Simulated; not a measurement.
# CuI: stress in a strained cell, part 2 of 2

Aim: deform CuI (equal xx and yy strain of -1 %) and compute stress, forces and field gradients with LAPW, PAW and all-electron datasets made for the crystal.

DFT PBE; a database cell (COD). «Crystal datasets» are all-electron PAW datasets made for this crystal. The steps go on from the part before.

**5. All-electron PAW on datasets made for the crystal**

Input file input.yaml:

```yaml
crystal:
  lattice:
    - [4.2669002185, 0.0, 0.0]
    - [-2.1334501093, 3.6952439846, 0.0]
    - [0.0, 0.0, 7.09]
  atoms:
    - { symbol: Cu, position: [0.3333333333, 0.6666666667, 0.0] }
    - { symbol: Cu, position: [0.6666666667, 0.3333333333, 0.5] }
    - { symbol: I, position: [0.3333333333, 0.6666666667, 0.385] }
    - { symbol: I, position: [0.6666666667, 0.3333333333, 0.885] }
kpoints:
  mp_grid: { grid: [11, 11, 6] }
scf:
  occupations: { method: fermi_dirac, width: 0.03 }
hamiltonian:
  xc: pbe
  pseudopotentials: { kind: all_electron, datasets: crystal }
output:
  forces: true
  stress: true
  eigenvalues: true
  efg: { contact_densities: true }
```

The run is started by

```bash
dft run input.yaml --threads 1 --pin off --max-ram 4096MiB --backend cpu --events-out ev --progress --plain --runs-dir out
```

Output:

```text
hamiltonian.pseudopotentials.datasets: crystal makes datasets for this crystal and solves the spheres of its atoms anew in each pass: cutoff 220.0 eV, the density's 1100.0 eV; for an error of 0.50 meV an atom under PBE, 2.0 meV for the cell; an energy difference from a run of another recipe may be off by several times the error for the cell, under r2SCAN by more, where some 0.1 meV an atom stays at smaller errors; Cu in spheres of 1.376 Å, 11 of its electrons in bands, 8 on its site; I in spheres of 1.217 Å, 7 of its electrons in bands, 10 on its site; only band paths and densities of states list, in semicore columns, the levels of the semicore shells that are solved separately: 3s of Cu, 3p of Cu, 4d of I
I: output.efg is read without spin–orbit coupling, which moves field gradients at and beside such atoms by some per cent and up to a factor of two; PAW files take it under magnetization.noncollinear and magnetization.spin_orbit
Engine: dft
Pseudopotentials: kind: all_electron
Pseudopotential: Cu, paw, valence charge 19, recommended cutoff 220 eV (normal), Koelling and Harmon's equation, gaussian nucleus
Pseudopotential: I, paw, valence charge 17, recommended cutoff 220 eV (normal), Koelling and Harmon's equation, gaussian nucleus
Functional definition: PBE
  parameter kappa = 0.804
  parameter beta = 0.06672455060314922
  exchange = pbe_x(kappa = kappa, mu = beta*pi^2/3)
  correlation = pbe_c(beta = beta)
Crystal: 4 atoms, lattice volume = 111.790 Å³
Basis set: ecut = 220 eV, 809 PW (Γ), exchange–correlation on 48×48×80 points (8 copies of the dense FFT grid, shifted against one another)
Bands: 22, of which v1, the nominal top of the filled ones, is band 18 counted from 1 (17 counted from 0)
Symmetry: 12 space group operations
Space group: P63mc (ITA 186), of the structure as read, at distance tolerance 4.8e-5 Å
k-points: 64 of 726 (time reversal used)
Non-local potential: Cu, projectors of the file, l = 0: 1, l = 1: 1, l = 2: 2
Non-local potential: I, projectors of the file, l = 0: 1, l = 1: 1
PAW form: soft (Blöchl's): semilocal exchange-correlation on the pseudo side does not see the compensation charge
PAW one-centre angular grid: Cu, 590 points (default); XC on its mesh's 1925 points in the sphere
PAW one-centre angular grid: I, 110 points (default); XC on its mesh's 1817 points in the sphere
Initial density: superposition of atomic densities (neutral atoms: chi_scale 0, normalization atom)
Initial wavefunctions: pseudopotential atomic-orbital guess
Functional: x = pbe(κ = 0.804, μ = 0.2195149727645171), c = pbe(β = 0.06672455060314922)
iter 1 solved again at ethr=8.46e-3 eV; its pass at ethr=1.00e-1 eV (dr2=3.05e0 eV) is discarded
SCF iter   1: F=—  HF=-477353.169705 eV  |F-HF|=—  |Δ(HF+E_count)|=         —  Δρ=3.77e-2  dr2=1.59e0  ethr=8.46e-3  ⟨swp⟩=4.7  Hψ=8589  notcnv=0
preconditioner: auto → Resta (q_TF=auto, 2.259 Å⁻¹)  ε∞=9.8  [insulator: Δε(μ)=0.499 eV  Ē_g=7.117 eV  σ=0.030 eV  W_gap=1.00  n_scr=22 (ndim 8)  ℏωp=21.1 eV  f_vac=0.022  D(μ)=0.00/eV (n_scr^D=0)  ε∞_Penn≈9.8]
SCF iter   2: F=—  HF=-477353.249975 eV  |F-HF|=—  |Δ(HF+E_count)|=   8.03e-2  Δρ=1.35e-2  dr2=2.23e-1  ethr=4.42e-3  ⟨swp⟩=4.0  Hψ=4174  notcnv=0  defer=4
SCF iter   3: F=—  HF=-477352.923985 eV  |F-HF|=—  |Δ(HF+E_count)|=   3.26e-1  Δρ=1.42e-2  dr2=2.09e-1  ethr=6.20e-4  ⟨swp⟩=4.2  Hψ=4602  notcnv=0  defer=4
iter 4 solved again at ethr=5.59e-5 eV; its pass at ethr=5.81e-4 eV (dr2=2.01e-2 eV) is discarded
SCF iter   4: F=—  HF=-477352.881982 eV  |F-HF|=—  |Δ(HF+E_count)|=   4.20e-2  Δρ=4.20e-3  dr2=1.85e-2  ethr=5.59e-5  ⟨swp⟩=3.2  Hψ=6222  notcnv=0  defer=13
eigensolver tolerance schedule: the retry pair's looser diagonalisation over-reported the residual by 0.09 of it (diagonalisation noise at 0.10 of the residual, at the tolerance the schedule requests for it); recorded, not acted on — ethr = c·dr2/N_el stays at c = 1.0e-1
SCF iter   5: F=—  HF=-477352.882502 eV  |F-HF|=—  |Δ(HF+E_count)|=   5.20e-4  Δρ=9.78e-4  dr2=1.45e-3  ethr=5.13e-5  ⟨swp⟩=3.2  Hψ=3433  notcnv=0  defer=11
SCF iter   6: F=—  HF=-477352.888131 eV  |F-HF|=—  |Δ(HF+E_count)|=   5.63e-3  Δρ=5.51e-4  dr2=4.91e-4  ethr=4.03e-6  ⟨swp⟩=3.1  Hψ=3353  notcnv=0  defer=4
SCF iter   7: F=—  HF=-477352.888203 eV  |F-HF|=—  |Δ(HF+E_count)|=   7.22e-5  Δρ=3.69e-4  dr2=1.66e-4  ethr=1.36e-6  ⟨swp⟩=3.8  Hψ=3584  notcnv=0  defer=5
SCF iter   8: F=—  HF=-477352.888188 eV  |F-HF|=—  |Δ(HF+E_count)|=   1.50e-5  Δρ=1.07e-4  dr2=2.88e-5  ethr=4.62e-7  ⟨swp⟩=3.8  Hψ=3708  notcnv=0  defer=4
SCF iter   9: F=—  HF=-477352.888214 eV  |F-HF|=—  |Δ(HF+E_count)|=   2.63e-5  Δρ=5.58e-5  dr2=3.83e-6  ethr=8.00e-8  ⟨swp⟩=3.8  Hψ=3658  notcnv=0  defer=4
SCF iter  10: F=—  HF=-477352.888217 eV  |F-HF|=—  |Δ(HF+E_count)|=   2.98e-6  Δρ=1.97e-5  dr2=5.80e-7  ethr=1.07e-8  ⟨swp⟩=3.0  Hψ=3090  notcnv=0  defer=2
SCF iter  11: F=—  HF=-477352.888218 eV  |F-HF|=—  |Δ(HF+E_count)|=   5.23e-7  Δρ=4.81e-6  dr2=3.35e-8  ethr=1.61e-9  ⟨swp⟩=3.0  Hψ=3582  notcnv=0  defer=1
SCF iter  12: F=—  HF=-477352.888242 eV  |F-HF|=—  |Δ(HF+E_count)|=   2.41e-5  Δρ=1.24e-5  dr2=4.88e-8  ethr=9.31e-11  ⟨swp⟩=4.0  Hψ=4608  notcnv=0  defer=2
SCF iter  13: F=—  HF=-477352.888242 eV  |F-HF|=—  |Δ(HF+E_count)|=   2.47e-7  Δρ=1.80e-5  dr2=3.99e-7  ethr=9.31e-11  ⟨swp⟩=4.2  Hψ=4617  notcnv=0  defer=1
SCF iter  14: F=-477352.888242 eV  HF=-477352.888242 eV  |F-HF|=2.91e-9  |Δ(HF+E_count)|=   9.17e-8  Δρ=3.66e-6  dr2=1.39e-8  ethr=9.31e-11  ⟨swp⟩=4.0  Hψ=4341  notcnv=0  defer=1
SCF 1 converged in 14 iterations: F = -477352.888225 eV  dr2 = 1.39e-8
  Residual-converged pass: ⟨swp⟩=3.0  Hψ=3045  notcnv=0  max |occ|·‖R‖ = 6.7e-6 eV (tolerance 6.7e-6 eV)  dr2=1.37e-8  dr2_onsite=3.51e-8  max |Δocc| = 5.3e-14
SCF converged after 14 iterations
Free energy (F): -477352.888225 eV
Harris-Foulkes:  -477352.888225 eV  (|F-HF|=2.91e-9)
Internal energy: -477352.888225 eV  (E = F + TS)
E sigma→0 (E₀):  -477352.888225 eV
Past the cutoff: the bands carry plane waves up to 1.75 times it, of which those up to 1.5 times it add -0.000559 eV an atom, each by itself; the spheres take 0.000515 eV an atom off the energy for waves past 1.75 times it
By the cutoff:   a pressure is off by up to 0.008 GPa (1.2 times the spheres' own share and the shells' term, over an atom's volume, and 0.004 GPa: a bound that held against runs at twice the plane waves)
Past the cutoffs: a stress includes 0.0039 GPa for waves and charges beyond them, in addition to the slope of what the spheres take
In the spheres:  the bands' charges fall short by 1.7e-6 e at most (sound up to 1e-3), those of shells solved beside the bands by 3.7e-7 e (sound up to 5e-4)
Fermi energy:    9.867610 eV
--- Per-component energies (eV) ---
  The terms above E_closure are by the made datasets' own strengths, without shells solved beside the bands.
--- Forces (eV/Å), atoms counted from 1 ---
  atom   1  Cu     0.00000000    -0.00000000     0.19058088
  atom   2  Cu     0.00000000     0.00000000     0.19058088
  atom   3  I      0.00000000     0.00000000    -0.19057961
  atom   4  I     -0.00000000    -0.00000000    -0.19057961
  max |Σ_I F_I| component: 2.56e-6 eV/Å
--- Stress (GPa, compression-positive) ---
        0.990937       0.000000      -0.000000
        0.000000       0.990937      -0.000000
       -0.000000      -0.000000      -0.681753
  P = ⅓ Tr σ = 0.4334 GPa (4.334 kbar)
  It holds what live shells' own plane waves past their cutoff add
--- PAW observables at the nuclei: V_zz in 10²¹ V/m², potentials from the cell's mean, atoms counted from 1 ---
  atom   1  Cu V_zz =    +1.026387   η = 0.0000   by run symmetry: allowed
            electrostatic potential = -3755.283705 V   contact ρ = 147616.045173 e/Å³
  atom   2  Cu V_zz =    +1.026387   η = 0.0000   by run symmetry: allowed
            electrostatic potential = -3755.283705 V   contact ρ = 147616.045173 e/Å³
  atom   3  I  V_zz =    -2.365686   η = 0.0000   by run symmetry: allowed
            electrostatic potential = -8887.684008 V   contact ρ = 1603730.086632 e/Å³
  atom   4  I  V_zz =    -2.365686   η = 0.0000   by run symmetry: allowed
            electrostatic potential = -8887.684008 V   contact ρ = 1603730.086632 e/Å³
--- Band table (eV; the first three rows and the last of 64) ---
  k-point 0: bands = ["-4.7779", "-4.2642", "3.7682", "5.5187", "5.5187", "5.5601", "5.5601", "5.7328", "7.3483", "7.3483", "7.4551", "7.4551", "7.5162", "8.6633", "8.6633", "9.0783", "9.2733", "9.2733", "10.4218", "11.2158"]
  k-point 1: bands = ["-4.7470", "-4.3028", "3.8869", "5.5204", "5.5204", "5.5562", "5.5562", "5.5850", "7.3575", "7.3575", "7.4504", "7.4504", "7.5712", "8.6989", "8.6989", "8.7751", "9.2270", "9.2270", "10.8335", "11.2632"]
  k-point 2: bands = ["-4.6604", "-4.4046", "4.2180", "5.1939", "5.5258", "5.5258", "5.5465", "5.5465", "7.3812", "7.3812", "7.4353", "7.4353", "7.7308", "8.3343", "8.8000", "8.8000", "9.1045", "9.1045", "11.3935", "11.3992"]
  k-point 63: bands = ["-4.0808", "-4.0808", "3.8707", "3.8707", "4.8300", "4.8300", "5.7373", "5.7373", "7.2812", "7.2812", "7.4612", "7.4612", "7.5809", "7.5809", "7.7280", "7.7280", "8.1708", "8.1708", "12.4427", "12.4427"]
```

Run time: 43 s. Hardware: 1 thread of Intel Xeon Platinum 8488C (Sapphire Rapids), shared host; peak memory 0.97 GiB.

Read from it: pressure 0.43 GPa; gap on the k mesh 1.15 eV; largest force 0.191 eV/Å; Vzz Cu1 1.03 (η = 0.00), I3 -2.37 (η = 0.00) (10²¹ V/m²).

**6. Side by side**

Stress (GPa, compression positive):

| method | xx | yy | zz | yz | xz | xy |
| --- | --- | --- | --- | --- | --- | --- |
| LAPW | 0.99 | 0.99 | -0.68 | 0.00 | 0.00 | 0.00 |
| PAW | 0.98 | 0.98 | -0.69 | 0.00 | 0.00 | 0.00 |
| crystal datasets | 0.99 | 0.99 | -0.68 | 0.00 | 0.00 | 0.00 |

Forces (eV/Å):

| atom | LAPW x | LAPW y | LAPW z | PAW x | PAW y | PAW z | crystal datasets x | crystal datasets y | crystal datasets z |
| --- | --- | --- | --- | --- | --- | --- | --- | --- | --- |
| Cu1 | 0.000 | 0.000 | 0.190 | 0.000 | 0.000 | 0.190 | 0.000 | 0.000 | 0.191 |
| Cu2 | 0.000 | 0.000 | 0.190 | 0.000 | 0.000 | 0.190 | 0.000 | 0.000 | 0.191 |
| I3 | 0.000 | 0.000 | -0.190 | 0.000 | 0.000 | -0.190 | 0.000 | 0.000 | -0.191 |
| I4 | 0.000 | 0.000 | -0.190 | 0.000 | 0.000 | -0.190 | 0.000 | 0.000 | -0.191 |

```
          method  pressure (GPa)  gap on the k mesh (eV)  largest force (eV/Å)  Vzz Cu1 (10²¹ V/m²)  Vzz I3 (10²¹ V/m²)  SCF cycles, all passes
            LAPW            0.44                    1.15                 0.190                    –                   –                      11
             PAW            0.42                    1.15                 0.190                 1.04               -2.37                       8
crystal datasets            0.43                    1.15                 0.191                 1.03               -2.37                      14
```

**7. Summary of results**

The summary covers parts 1 to 2.

```
                                 quantity                                           value
                                 pressure  LAPW 0.44, PAW 0.42, crystal datasets 0.43 GPa
largest shear or deviatoric stress (LAPW)                                        1.11 GPa
```

In words: The largest part of the stress beyond the pressure is 1.11 GPa in size, in the zz component; the atoms are carried along and not relaxed. No run of the undeformed cell stands beside it, so the pressure holds what the given cell had before the change. PAW: stress within 0.01 GPa of LAPW, forces within 1 meV/Å. Crystal datasets: stress within 0.01 GPa of LAPW, forces within 1 meV/Å. Spin-orbit coupling is left out, though the cell holds I; in elements this heavy it can shift bands and gaps by tenths of an eV.

These are semilocal Kohn-Sham gaps, which aren't the measured quantity. Such gaps usually fall short of the measured ones; spin-orbit coupling, left out here, narrows gaps with I, so the two errors partly cancel.
